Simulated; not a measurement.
# SiGeF (doublet): inputs that go wrong

3 inputs are run for SiGeF (doublet) as typed; the log has to tell whether the result can be used and what must change.

The runs use an electronic-structure code, Gaussian basis; the settings change from run to run.

39 further runs of the same task are left out: 10 for a known fault of the program, 14 that didn't finish, 15 set aside as unsound or not needed.

### 1 The geometry

The geometry is a PBE0/def2-TZVP stationary point (not a proven minimum) of the parent state, kept for this charge and spin. No spin-orbit coupling is included. The filled d shell of Ge may be among the frozen orbitals whatever the setting's name suggests; the logs give the count.

3 atoms, charge 0, spin multiplicity 2.

Atoms are counted from 1 here; the program's logs count them from 0.

Bond lengths: F1–Ge2 1.759 Å, Ge2–Si3 2.416 Å. Angles: F1–Ge2–Si3 106.7°.

### 2 Try 1

in.yaml reads:

```yaml
crystal:
  periodic: [false, false, false]
  atoms:
    - {symbol: F, position_ang: [0.000000, -1.068183, 1.360686]}
    - {symbol: Ge, position_ang: [0.000000, 0.397053, 0.388067]}
    - {symbol: Si, position_ang: [0.000000, -0.304362, -1.924126]}
basis:
  gaussian: {orbitals: STO-3G}
correlation: {active_space: {window: {electrons: 3, orbitals: 3}}}
magnetization: {spin_polarized: true, initial_magnetization: 1}
```

The run is started by

```
> dft run in.yaml --threads 1 --pin off --events-out ev --progress --plain --max-ram 2393MiB
```

What it wrote:

```text
Error: invalid value for `correlation.active_space`: it starts from restricted Hartree–Fock orbitals; set hamiltonian.xc: hf without magnetization.spin_polarized
```

Run time: 0.03 s. Hardware: 1 thread of Arm Neoverse V2, shared host.

What is wrong: The run was refused. An active space is asked on unrestricted orbitals. Fix: drop spin_polarized: true.

### 3 Try 2

in.yaml reads:

```yaml
crystal:
  periodic: [false, false, false]
  atoms:
    - {symbol: F, position_ang: [0.000000, -1.068183, 1.360686]}
    - {symbol: Ge, position_ang: [0.000000, 0.397053, 0.388067]}
    - {symbol: Si, position_ang: [0.000000, -0.304362, -1.924126]}
basis:
  gaussian: {orbitals: STO-3G}
magnetization: {spin_polarized: false, initial_magnetization: 1}
correlation: {method: caspt2, electrons: valence}
scf: {lower_state_search: off}
```

Launched as before.

What it wrote:

```text
Error: YAML parse error: error: line 10 column 23: unknown variant `caspt2`, expected one of mp2, rpa, ccsd, ccsd_t, bccd, bccd_t, ccsdt, ccsdt_q, ccsdt_q_b, ccsdtq, fci, sc_nevpt2, fic_nevpt4_sd, fic_mrcisd_q, fic_mrcisd_q_relaxed
  --> <input>:10:23
   |
 8 |   gaussian: {orbitals: STO-3G}
 9 | magnetization: {spin_polarized: false, initial_magnetization: 1}
10 | correlation: {method: caspt2, electrons: valence}
   |                       ^ unknown variant `caspt2`, expected one of mp2, rpa, ccsd, ccsd_t, bccd, bccd_t, ccsdt, ccsdt_q, ccsdt_q_b, ccsdtq, fci, sc_nevpt2, fic_nevpt4_sd, fic_mrcisd_q, fic_mrcisd_q_relaxed
11 | scf: {lower_state_search: off}
   |
```

Run time: 0.03 s. Hardware: 1 thread of Arm Neoverse V2, shared host.

**Diagnosis.** The run was refused. The method's name isn't one that the program knows. Cure: name one from the list in the message.

### 4 Try 3

in.yaml reads:

```yaml
crystal:
  periodic: [false, false, false]
  atoms:
    - {symbol: F, position_ang: [0.000000, -1.068183, 1.360686]}
    - {symbol: Ge, position_ang: [0.000000, 0.397053, 0.388067]}
    - {symbol: Si, position_ang: [0.000000, -0.304362, -1.924126]}
basis:
  gaussian: {orbitals: cc-pVDZ, fitting: {mean_field: def2-universal-jkfit}}
magnetization: {spin_polarized: false, initial_magnetization: 1}
correlation: {method: fic_mrcisd_q, electrons: valence, active_space: {window: {electrons: 31, orbitals: 14}}}
accuracy: high
```

Same command.

What it wrote:

```text
Functional definition: HF
  name "HF"
  cite "Fock, Z. Phys. 61, 126 (1930) doi:10.1007/BF01340294"
  parent pbe
  exchange = exact_x
  correlation = 0
471 factors; integrals over basis functions are off by at most 1.9e-1 eV
mean field evaluation 1: about -67036.9410 eV, gradient 2.7e1 eV
mean field evaluation 2: about -67037.8325 eV, gradient 2.2e1 eV
mean field evaluation 4: about -67038.6901 eV, gradient 6.3e-1 eV
mean field evaluation 8: about -67038.7144 eV, gradient 1.2e-4 eV
mean field evaluation 16: about -67039.3039 eV, gradient 7.6e-4 eV
mean field evaluation 32: about -67038.7144 eV, gradient 2.9e-8 eV
mean field evaluation 64: about -67037.2834 eV, gradient 4.7e0 eV
mean field -67039.30394356 eV, -2463.6489790534 hartree, gradient 2.3e-8 eV, S^2 0.750000; 14 other end points of the search recorded, 0 dependent functions left out
reference -67039.30394356 eV, -2463.6489790534 hartree; 28, 27 occupied and 31, 32 virtual orbitals, 471 factors
Error: 31 electrons in 14 orbitals form no window around the highest filled level of the reference
```

Run time: 8.5 s. Hardware: 1 thread of Arm Neoverse V2, shared host.

**Diagnosis.** The run stopped with an error. The active window can't be built from these electrons and orbitals. To mend it, choose counts that fit the spin, the electrons and the basis.

### 5 Summary

```csv
try,level,ended,cause,time
1,"CASSCF(3,3)/STO-3G",refused,an active space is asked on unrestricted orbitals,0.03 s
2,'caspt2'/STO-3G,refused,the method's name isn't one that the program knows,0.03 s
3,"MRCISD+Q(31,14)/cc-pVDZ",stopped by an error,the active window can't be built from these electrons and orbitals,8.5 s
```

2 refused, 1 stopped by an error.
